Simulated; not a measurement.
# MgB2: stress in a strained cell

MgB2 is deformed so: zz strain of +2 %. What stress and forces result, by LAPW, PAW and all-electron datasets made for the crystal?

Computed with an electronic-structure code (DFT LDA, scalar-relativistic, unless a step's input says otherwise).

## Step 1: Starting point

The structure is hexagonal, space group P6/mmm (No. 191). The conventional cell has a = 3.085 Å, b = 3.085 Å, c = 3.523 Å, α = 90.00°, β = 90.00°, γ = 120.00°. Mg (site symmetry 6/mmm) has 12 B at 2.51 Å in its first shell of neighbours. Around B (site symmetry -6m2) lie 3 B at 1.78 Å and 6 Mg at 2.51 Å.

Coordinates:

```
CELL_PARAMETERS angstrom
3.08500 0.00000 0.00000
-1.54250 2.67169 0.00000
0.00000 0.00000 3.52300
ATOMIC_POSITIONS crystal
Mg 0.00000 0.00000 0.00000
B 0.33333 0.66667 0.50000
B 0.66667 0.33333 0.50000
```

Atoms are numbered in the order of the input: Mg1, B2, B3.

## Step 2: The deformed structure

Space group P6/mmm before, P6/mmm after.

## Step 3: LAPW, all electrons

The input, input.yaml:

```yaml
crystal:
  lattice:
    - [3.0850007055, 0.0, 0.0]
    - [-1.5425003528, 2.6716889817, 0.0]
    - [0.0, 0.0, 3.59346]
  atoms:
    - { symbol: Mg, position: [0.0, 0.0, 0.0] }
    - { symbol: B, position: [0.3333333333, 0.6666666667, 0.5] }
    - { symbol: B, position: [0.6666666667, 0.3333333333, 0.5] }
kpoints:
  mp_grid: { grid: [15, 15, 12] }
  band_path:
    path:
      - [0.0, 0.0, 0.0]
      - [0.5, 0.0, 0.0]
      - [0.3333333333, 0.3333333333, 0.0]
      - [0.0, 0.0, 0.0]
      - [0.0, 0.0, 0.5]
      - [0.5, 0.0, 0.5]
      - [0.3333333333, 0.3333333333, 0.5]
      - [0.0, 0.0, 0.5]
      - [0.5, 0.0, 0.5]
    npoints: 5
scf:
  occupations: { method: fermi_dirac, width: 0.05 }
hamiltonian:
  xc: lda
  pseudopotentials: { kind: all_electron, lapw: { basis_error: 0.0005 } }
output:
  forces: true
  stress: true
  eigenvalues: true
```

On the command line:

```bash
$ dft run input.yaml --threads 1 --pin off --max-ram 4096MiB --backend cpu --events-out ev --progress --plain --runs-dir out
```

Standard output (excerpt; [...] marks lines left out):

```text
LAPW: plane waves up to 9.292 Å⁻¹, error target 5.0e-4 eV per atom; small_component_spin mean_spin; B in spheres of 0.891 Å, 5 of its electrons in bands, Dirac shells []; Mg in spheres of 1.087 Å, 10 of its electrons in bands, Dirac shells []
[...]
Pseudopotentials: kind: all_electron
Pseudopotential: Mg, LAPW, valence charge 10, Koelling and Harmon's equation, gaussian nucleus
Pseudopotential: B, LAPW, valence charge 5, Koelling and Harmon's equation, gaussian nucleus
Functional definition: SPW92
[...]
Crystal: 3 atoms, lattice volume = 29.618 Å³
Basis set: ecut = 328.9610636345094 eV, 401 PW (Γ), exchange–correlation at level 2
Bands: 14, of which v1, the nominal top of the filled ones, is band 10 counted from 1 (9 counted from 0)
Symmetry: 24 space group operations
Space group: P6/mmm (ITA 191), of the structure as read, at distance tolerance 3.1e-5 Å
k-points: 189 of 2700
[...]
SCF iter   1: F=—  HF=-6771.689797 eV  |F-HF|=—  |Δ(HF+E_count)|=         —  Δρ=8.79e-2  dr2=4.57e0  ethr=2.28e-2  ⟨swp⟩=2.0  Hψ=19131  notcnv=0
[...]
SCF iter   8: F=-6769.800573 eV  HF=-6769.800573 eV  |F-HF|=6.17e-10  |Δ(HF+E_count)|=   3.87e-8  Δρ=1.29e-6  dr2=4.76e-10  ethr=4.39e-10  ⟨swp⟩=3.0  Hψ=7057  notcnv=0
[...]
NSCF: frozen V_eff on 41 k-points
SCF converged after 8 iterations
Free energy (F): -6769.800573 eV
[...]
E sigma→0 (E₀):  -6769.797886 eV
Entropy (-TS):   -0.005373 eV (-1.791 meV/atom)
Fermi energy:    8.746256 eV
[...]
--- Forces (eV/Å), atoms counted from 1 ---
  atom   1  Mg     0.00000000     0.00000000     0.00000000
  atom   2  B      0.00000000    -0.00000000     0.00000000
  atom   3  B      0.00000000     0.00000000     0.00000000
[...]
--- Stress (GPa, compression-positive) ---
       -8.853479      -0.000000       0.000000
       -0.000000      -8.853479       0.000000
        0.000000       0.000000     -10.574571
  P = ⅓ Tr σ = -9.4272 GPa (-94.272 kbar)
--- Band table (eV; the first three rows and the last of 189) ---
  k-point 0: bands = ["-161.2812", "-161.2668", "-65.8436", "-33.2599", "-33.2599", "-33.2444", "-3.4319", "5.6748", "9.1818", "9.1818", "10.0253", "15.1303", "15.1303", "17.0608"]
[...]
```

Wall time 26 s (1 thread of Arm Neoverse V2, shared host); peak memory 0.5 GiB.

Read from it: pressure -9.43 GPa; no gap.

## Step 4: PAW with frozen cores

The input, input.yaml:

```yaml
crystal:
  lattice:
    - [3.0850007055, 0.0, 0.0]
    - [-1.5425003528, 2.6716889817, 0.0]
    - [0.0, 0.0, 3.59346]
  atoms:
    - { symbol: Mg, position: [0.0, 0.0, 0.0] }
    - { symbol: B, position: [0.3333333333, 0.6666666667, 0.5] }
    - { symbol: B, position: [0.6666666667, 0.3333333333, 0.5] }
kpoints:
  mp_grid: { grid: [15, 15, 12] }
scf:
  occupations: { method: fermi_dirac, width: 0.05 }
hamiltonian:
  xc: lda
  pseudopotentials: { kind: paw }
output:
  forces: true
  stress: true
  eigenvalues: true
  efg: { contact_densities: true }
```

On the command line:

```bash
$ dft run input.yaml --threads 1 --pin off --max-ram 4096MiB --backend cpu --events-out ev --progress --plain --runs-dir out
```

Standard output (excerpt; [...] marks lines left out):

```text
[...]
Pseudopotentials: kind: paw
Pseudopotential: Mg, paw, valence charge 10, recommended cutoff 420 eV (normal)
Pseudopotential: B, paw, valence charge 3, recommended cutoff 420 eV (normal)
Functional definition: SPW92
[...]
Crystal: 3 atoms, lattice volume = 29.618 Å³
Basis set: ecut = 420 eV, 565 PW (Γ)
Bands: 12, of which v1, the nominal top of the filled ones, is band 8 counted from 1 (7 counted from 0)
Symmetry: 24 space group operations
Space group: P6/mmm (ITA 191), of the structure as read, at distance tolerance 3.1e-5 Å
k-points: 189 of 2700
[...]
SCF iter   1: F=—  HF=-2201.542230 eV  |F-HF|=—  |Δ(HF+E_count)|=         —  Δρ=6.53e-3  dr2=5.11e-3  ethr=1.77e-3  ⟨swp⟩=5.2  Hψ=12270  notcnv=0
[...]
SCF iter   6: F=-2201.537972 eV  HF=-2201.537972 eV  |F-HF|=3.13e-9  |Δ(HF+E_count)|=   7.40e-8  Δρ=6.76e-6  dr2=1.26e-8  ethr=6.25e-10  ⟨swp⟩=5.1  Hψ=9161  notcnv=0
[...]
--- Stress (GPa, compression-positive) ---
       -8.829258      -0.000000       0.000000
       -0.000000      -8.829258       0.000000
        0.000000       0.000000     -10.608936
  P = ⅓ Tr σ = -9.4225 GPa (-94.225 kbar)
--- PAW observables at the nuclei: V_zz in 10²¹ V/m², potentials from the cell's mean, atoms counted from 1 ---
  atom   1  Mg V_zz =    -0.292376   η = 0.0000   by run symmetry: allowed
            electrostatic potential = -1102.053566 V   contact ρ = 7714.301607 e/Å³
  atom   2  B  V_zz =    +1.760055   η = 0.0000   by run symmetry: allowed
            electrostatic potential = -325.703425 V   contact ρ = 475.853568 e/Å³
  atom   3  B  V_zz =    +1.760055   η = 0.0000   by run symmetry: allowed
            electrostatic potential = -325.703425 V   contact ρ = 475.853568 e/Å³
--- Band table (eV; the first three rows and the last of 189) ---
  k-point 0: bands = ["-65.8090", "-33.2337", "-33.2337", "-33.2156", "-3.3920", "5.7173", "9.2253", "9.2253", "10.0658", "15.1721", "15.1721", "17.0999"]
[...]
```

It took 3.9 s on 1 thread of Arm Neoverse V2, shared host; peak memory 0.34 GiB.

This run gives: pressure -9.42 GPa; no gap; Vzz Mg1 -0.29 (η = 0.00), B2 1.76 (η = 0.00) (10²¹ V/m²).

## Step 5: Datasets made for this crystal

input.yaml: that of step 4 with these lines changed.

```diff
@@ -15,3 +15,3 @@
   xc: lda
-  pseudopotentials: { kind: paw }
+  pseudopotentials: { kind: all_electron, datasets: crystal }
 output:
```

On the command line:

```bash
$ dft run input.yaml --threads 1 --pin off --max-ram 4096MiB --backend cpu --events-out ev --progress --plain --runs-dir out
```

Standard output (excerpt; [...] marks lines left out):

```text
[...]
Pseudopotentials: kind: all_electron
Pseudopotential: Mg, paw, valence charge 10, recommended cutoff 320 eV (normal), Koelling and Harmon's equation, gaussian nucleus
Pseudopotential: B, paw, valence charge 3, recommended cutoff 320 eV (normal), Koelling and Harmon's equation, gaussian nucleus
Functional definition: SPW92
[...]
Crystal: 3 atoms, lattice volume = 29.618 Å³
Basis set: ecut = 320 eV, 377 PW (Γ)
Bands: 8, of which v1, the nominal top of the filled ones, is band 4 counted from 1 (3 counted from 0)
Symmetry: 24 space group operations
Space group: P6/mmm (ITA 191), of the structure as read, at distance tolerance 3.1e-5 Å
k-points: 189 of 2700
[...]
SCF iter   1: F=—  HF=-6771.190738 eV  |F-HF|=—  |Δ(HF+E_count)|=         —  Δρ=9.23e-2  dr2=4.50e0  ethr=5.51e-2  ⟨swp⟩=2.0  Hψ=8592  notcnv=0
[...]
--- Stress (GPa, compression-positive) ---
       -8.854137       0.000000       0.000000
       -0.000000      -8.854137       0.000000
        0.000000       0.000000     -10.575287
  P = ⅓ Tr σ = -9.4279 GPa (-94.279 kbar)
  It holds what live shells' own plane waves past their cutoff add
--- PAW observables at the nuclei: V_zz in 10²¹ V/m², potentials from the cell's mean, atoms counted from 1 ---
  atom   1  Mg V_zz =    -0.293400   η = 0.0000   by run symmetry: allowed
            electrostatic potential = -1100.104249 V   contact ρ = 7718.576516 e/Å³
  atom   2  B  V_zz =    +1.776880   η = 0.0000   by run symmetry: allowed
            electrostatic potential = -323.734880 V   contact ρ = 475.883591 e/Å³
  atom   3  B  V_zz =    +1.776880   η = 0.0000   by run symmetry: allowed
            electrostatic potential = -323.734880 V   contact ρ = 475.883591 e/Å³
--- Band table (eV; the first three rows and the last of 189) ---
  k-point 0: bands = ["-3.4319", "5.6748", "9.1816", "9.1816", "10.0252", "15.1302"]
[...]
```

Run time: 9.8 s. Hardware: 1 thread of Arm Neoverse V2, shared host; peak memory 0.48 GiB.

In short: pressure -9.43 GPa; no gap; Vzz Mg1 -0.29 (η = 0.00), B2 1.78 (η = 0.00) (10²¹ V/m²).

## Step 6: Side by side

Stress (GPa, compression positive):

| method | xx | yy | zz | yz | xz | xy |
| --- | --- | --- | --- | --- | --- | --- |
| LAPW | -8.85 | -8.85 | -10.57 | 0.00 | 0.00 | 0.00 |
| PAW | -8.83 | -8.83 | -10.61 | 0.00 | 0.00 | 0.00 |
| crystal datasets | -8.85 | -8.85 | -10.58 | 0.00 | 0.00 | 0.00 |

```
          method  pressure (GPa)  Vzz Mg1 (10²¹ V/m²)  Vzz B2 (10²¹ V/m²)  SCF cycles, by the record's count
            LAPW           -9.43                    –                   –                                  8
             PAW           -9.42                -0.29                1.76                                  6
crystal datasets           -9.43                -0.29                1.78                                  8
```

## Step 7: Summary of results

| quantity | value |
| --- | --- |
| pressure | LAPW -9.43, PAW -9.42, crystal datasets -9.43 GPa |
| largest shear or deviatoric stress (LAPW) | 1.15 GPa |

The largest part of the stress beyond the pressure is 1.15 GPa in size, in the zz component; the atoms are carried along and not relaxed. No run of the undeformed cell stands beside it, so pressure and stress hold what the given cell had before the change, as far as its symmetry allows. PAW: stress within 0.04 GPa of LAPW. Crystal datasets: stress within 0.01 GPa of LAPW.
